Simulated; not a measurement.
# WC: response to strain

WC is deformed so: zz strain of +3 %. What stress and forces result, by LAPW, PAW and all-electron datasets made for the crystal?

Computed with an electronic-structure code (DFT PBE, scalar-relativistic, unless a step's input says otherwise).

### 1 The starting structure

Symmetry: P-6m2, No. 187, hexagonal system. Conventional cell: a = 2.901 Å, b = 2.901 Å, c = 2.829 Å, α = 90.00°, β = 90.00°, γ = 120.00°. Around W (site symmetry -6m2) lie 6 C at 2.19 Å. C (site symmetry -6m2) has 6 W at 2.19 Å as nearest neighbours.

Structure file:

```
CELL_PARAMETERS angstrom
2.90050 0.00000 0.00000
-1.45025 2.51191 0.00000
0.00000 0.00000 2.82900
ATOMIC_POSITIONS crystal
W 0.00000 0.00000 0.00000
C 0.66667 0.33333 0.50000
```

Atoms are numbered in the order of the input: W1, C2.

### 2 After the deformation

Space group P-6m2 before, P-6m2 after.

### 3 LAPW, all electrons

File input.yaml:

```yaml
crystal:
  lattice:
    - [2.900501436, 0.0, 0.0]
    - [-1.450250718, 2.5119079273, 0.0]
    - [0.0, 0.0, 2.91387]
  atoms:
    - { symbol: W, position: [0.0, 0.0, 0.0] }
    - { symbol: C, position: [0.6666666667, 0.3333333333, 0.5] }
kpoints:
  mp_grid: { grid: [13, 13, 12] }
  band_path:
    path:
      - [0.0, 0.0, 0.0]
      - [0.5, 0.0, 0.0]
      - [0.3333333333, 0.3333333333, 0.0]
      - [0.0, 0.0, 0.0]
      - [0.0, 0.0, 0.5]
      - [0.5, 0.0, 0.5]
      - [0.3333333333, 0.3333333333, 0.5]
      - [0.0, 0.0, 0.5]
      - [0.5, 0.0, 0.5]
    npoints: 5
scf:
  occupations: { method: fermi_dirac, width: 0.05 }
hamiltonian:
  xc: pbe
  pseudopotentials: { kind: all_electron, lapw: { basis_error: 0.001 } }
output:
  forces: true
  stress: true
  eigenvalues: true
```

On the command line:

```
> dft run input.yaml --threads 1 --pin off --max-ram 3072MiB --backend cpu --events-out ev --progress --plain --runs-dir out
```

Log, shortened:

```text
LAPW: plane waves up to 9.266 Å⁻¹, error target 1.0e-3 eV per atom; small_component_spin mean_spin; C in spheres of 0.917 Å, 6 of its electrons in bands, Dirac shells []; W in spheres of 1.303 Å, 44 of its electrons in bands, Dirac shells []
[...]
Pseudopotentials: kind: all_electron
Pseudopotential: W, LAPW, valence charge 44, Koelling and Harmon's equation, gaussian nucleus
Pseudopotential: C, LAPW, valence charge 6, Koelling and Harmon's equation, gaussian nucleus
Functional definition: PBE
[...]
Crystal: 2 atoms, lattice volume = 21.230 Å³
Basis set: ecut = 327.1539072878416 eV, 291 PW (Γ), exchange–correlation at level 2
Bands: 30, of which v1, the nominal top of the filled ones, is band 25 counted from 1 (24 counted from 0)
Symmetry: 12 space group operations
Space group: P-6m2 (ITA 187), of the structure as read, at distance tolerance 2.8e-5 Å
k-points: 147 of 2028 (time reversal used)
[...]
SCF iter   1: F=—  HF=-440240.843771 eV  |F-HF|=—  |Δ(HF+E_count)|=         —  Δρ=1.23e-1  dr2=3.96e0  ethr=7.93e-3  ⟨swp⟩=2.0  Hψ=27292  notcnv=0
[...]
the basis was enlarged: its passes take 877.6 KiB over the memory plan, 1 of 1 planned eigensolver slots
[...]
SCF iter   8: F=-440239.345103 eV  HF=-440239.345103 eV  |F-HF|=4.66e-10  |Δ(HF+E_count)|=   3.86e-8  Δρ=4.42e-6  dr2=1.64e-9  ethr=2.29e-10  ⟨swp⟩=2.8  Hψ=13234  notcnv=0
[...]
NSCF: frozen V_eff on 41 k-points
SCF converged after 8 iterations
Free energy (F): -440239.345103 eV
[...]
E sigma→0 (E₀):  -440239.343809 eV
Entropy (-TS):   -0.002589 eV (-1.295 meV/atom)
Fermi energy:    25.025180 eV
[...]
--- Forces (eV/Å), atoms counted from 1 ---
  atom   1  W      0.00000000    -0.00000000     0.00000000
  atom   2  C      0.00000000     0.00000000     0.00000000
[...]
--- Stress (GPa, compression-positive) ---
        3.198146       0.000000       0.000000
        0.000000       3.198146       0.000000
        0.000000       0.000000     -18.448162
  P = ⅓ Tr σ = -4.0173 GPa (-40.173 kbar)
--- Band table (eV; the first three rows and the last of 147) ---
[...]
```

It took 27 s on 1 thread of Intel Xeon 6975P-C (Granite Rapids), shared host; peak memory 0.51 GiB.

This run gives: pressure -4.02 GPa; no gap.

### 4 PAW on the default files

File input.yaml:

```yaml
crystal:
  lattice:
    - [2.900501436, 0.0, 0.0]
    - [-1.450250718, 2.5119079273, 0.0]
    - [0.0, 0.0, 2.91387]
  atoms:
    - { symbol: W, position: [0.0, 0.0, 0.0] }
    - { symbol: C, position: [0.6666666667, 0.3333333333, 0.5] }
kpoints:
  mp_grid: { grid: [13, 13, 12] }
scf:
  occupations: { method: fermi_dirac, width: 0.05 }
hamiltonian:
  xc: pbe
  pseudopotentials: { kind: paw }
output:
  forces: true
  stress: true
  eigenvalues: true
  efg: { contact_densities: true }
```

On the command line:

```
> dft run input.yaml --threads 1 --pin off --max-ram 3072MiB --backend cpu --events-out ev --progress --plain --runs-dir out
```

Log, shortened:

```text
W: output.efg is read without spin–orbit coupling, which moves field gradients at and beside such atoms by some per cent and up to a factor of two; PAW files take it under magnetization.noncollinear and magnetization.spin_orbit
[...]
Pseudopotentials: kind: paw
Pseudopotential: W, paw, valence charge 14, recommended cutoff 420 eV (normal)
Pseudopotential: C, paw, valence charge 4, recommended cutoff 420 eV (normal)
[... 1 set-up line as earlier in the session ...]
[...]
Crystal: 2 atoms, lattice volume = 21.230 Å³
Basis set: ecut = 420 eV, 405 PW (Γ), exchange–correlation on 40×40×40 points (8 copies of the dense FFT grid, shifted against one another)
Bands: 13, of which v1, the nominal top of the filled ones, is band 9 counted from 1 (8 counted from 0)
[... 2 set-up lines as earlier in the session ...]
[...]
--- Forces (eV/Å), atoms counted from 1 ---
  atom   1  W      0.00000000     0.00000000     0.00000000
  atom   2  C      0.00000000     0.00000000     0.00000000
[...]
--- Stress (GPa, compression-positive) ---
        3.075976      -0.000000       0.000000
       -0.000000       3.075976       0.000000
        0.000000       0.000000     -18.587843
  P = ⅓ Tr σ = -4.1453 GPa (-41.453 kbar)
--- PAW observables at the nuclei: V_zz in 10²¹ V/m², potentials from the cell's mean, atoms counted from 1 ---
  atom   1  W  V_zz =    -6.719733   η = 0.0000   by run symmetry: allowed
            electrostatic potential = -14817.478484 V   contact ρ = 8822021.116964 e/Å³
  atom   2  C  V_zz =    +0.146754   η = 0.0000   by run symmetry: allowed
            electrostatic potential = -431.172715 V   contact ρ = 868.234192 e/Å³
--- Band table (eV; the first three rows and the last of 147) ---
  k-point 0: bands = ["-53.9405", "-18.0146", "-17.8219", "-17.8219", "5.7932", "15.8096", "17.0025", "17.0025", "19.8540", "23.1280", "23.1280", "25.4180", "25.4180"]
[...]
```

It took 2.8 s on 1 thread of Intel Xeon 6975P-C (Granite Rapids), shared host; peak memory 0.44 GiB.

Read from it: pressure -4.15 GPa; no gap; Vzz W1 -6.72 (η = 0.00), C2 0.15 (η = 0.00) (10²¹ V/m²).

### 5 All-electron PAW on datasets made for the crystal

Changes to input.yaml since step 4:

```diff
@@ -14,3 +14,3 @@
   xc: pbe
-  pseudopotentials: { kind: paw }
+  pseudopotentials: { kind: all_electron, datasets: crystal }
 output:
```

On the command line:

```
> dft run input.yaml --threads 1 --pin off --max-ram 3072MiB --backend cpu --events-out ev --progress --plain --runs-dir out
```

Log, shortened:

```text
[...]
band count auto-derived: 15 (N_el = 18.0; filled up to band 9; 13 by the electrons, moments and atoms)
W: output.efg is read without spin–orbit coupling, which moves field gradients at and beside such atoms by some per cent and up to a factor of two; PAW files take it under magnetization.noncollinear and magnetization.spin_orbit
[...]
[... 1 set-up line as earlier in the session ...]
Pseudopotential: W, paw, valence charge 28, recommended cutoff 340 eV (normal), Koelling and Harmon's equation, gaussian nucleus
Pseudopotential: C, paw, valence charge 4, recommended cutoff 340 eV (normal), Koelling and Harmon's equation, gaussian nucleus
[... 1 set-up line as earlier in the session ...]
[...]
Crystal: 2 atoms, lattice volume = 21.230 Å³
Basis set: ecut = 340 eV, 315 PW (Γ), exchange–correlation on 36×36×36 points (8 copies of the dense FFT grid, shifted against one another)
[...]
  atom   1  W      0.00000000    -0.00000000     0.00000000
  atom   2  C      0.00000000     0.00000000     0.00000000
[...]
--- Stress (GPa, compression-positive) ---
        3.196663       0.000000       0.000000
       -0.000000       3.196663       0.000000
        0.000000       0.000000     -18.452283
  P = ⅓ Tr σ = -4.0197 GPa (-40.197 kbar)
  It holds what live shells' own plane waves past their cutoff add
--- PAW observables at the nuclei: V_zz in 10²¹ V/m², potentials from the cell's mean, atoms counted from 1 ---
  atom   1  W  V_zz =    -6.251348   η = 0.0000   by run symmetry: allowed
            electrostatic potential = -14817.404355 V   contact ρ = 8817682.989250 e/Å³
  atom   2  C  V_zz =    +0.117373   η = 0.0000   by run symmetry: allowed
            electrostatic potential = -431.216222 V   contact ρ = 868.381268 e/Å³
--- Band table (eV; the first three rows and the last of 147) ---
  k-point 0: bands = ["-48.9723", "-13.0523", "-12.8619", "-12.8619", "10.7593", "20.7769", "21.9706", "21.9706", "24.8204", "28.0985", "28.0985", "30.3829", "30.3829"]
[...]
```

It took 23 s on 1 thread of Intel Xeon 6975P-C (Granite Rapids), shared host; peak memory 0.94 GiB.

In short: pressure -4.02 GPa; no gap; Vzz W1 -6.25 (η = 0.00), C2 0.12 (η = 0.00) (10²¹ V/m²).

### 6 Stress and forces compared

Stress (GPa, compression positive):

| method | xx | yy | zz | yz | xz | xy |
| --- | --- | --- | --- | --- | --- | --- |
| LAPW | 3.20 | 3.20 | -18.45 | 0.00 | 0.00 | 0.00 |
| PAW | 3.08 | 3.08 | -18.59 | 0.00 | 0.00 | 0.00 |
| crystal datasets | 3.20 | 3.20 | -18.45 | 0.00 | 0.00 | 0.00 |

```
          method  pressure (GPa)  Vzz W1 (10²¹ V/m²)  Vzz C2 (10²¹ V/m²)  SCF cycles, all passes
            LAPW           -4.02                   –                   –                       8
             PAW           -4.15               -6.72                0.15                       6
crystal datasets           -4.02               -6.25                0.12                      10
```

### 7 Summary of results

| quantity | value |
| --- | --- |
| pressure | LAPW -4.02, PAW -4.15, crystal datasets -4.02 GPa |
| largest shear or deviatoric stress (LAPW) | 14.43 GPa |

In words: The largest part of the stress beyond the pressure is 14.43 GPa in size, in the zz component; the atoms are carried along and not relaxed. No run of the undeformed cell stands beside it, so the pressure holds what the given cell had before the change. PAW: stress within 0.14 GPa of LAPW. Crystal datasets: stress within 0.01 GPa of LAPW. Spin-orbit coupling is left out, though the cell holds W; in elements this heavy it can shift bands and gaps by tenths of an eV.
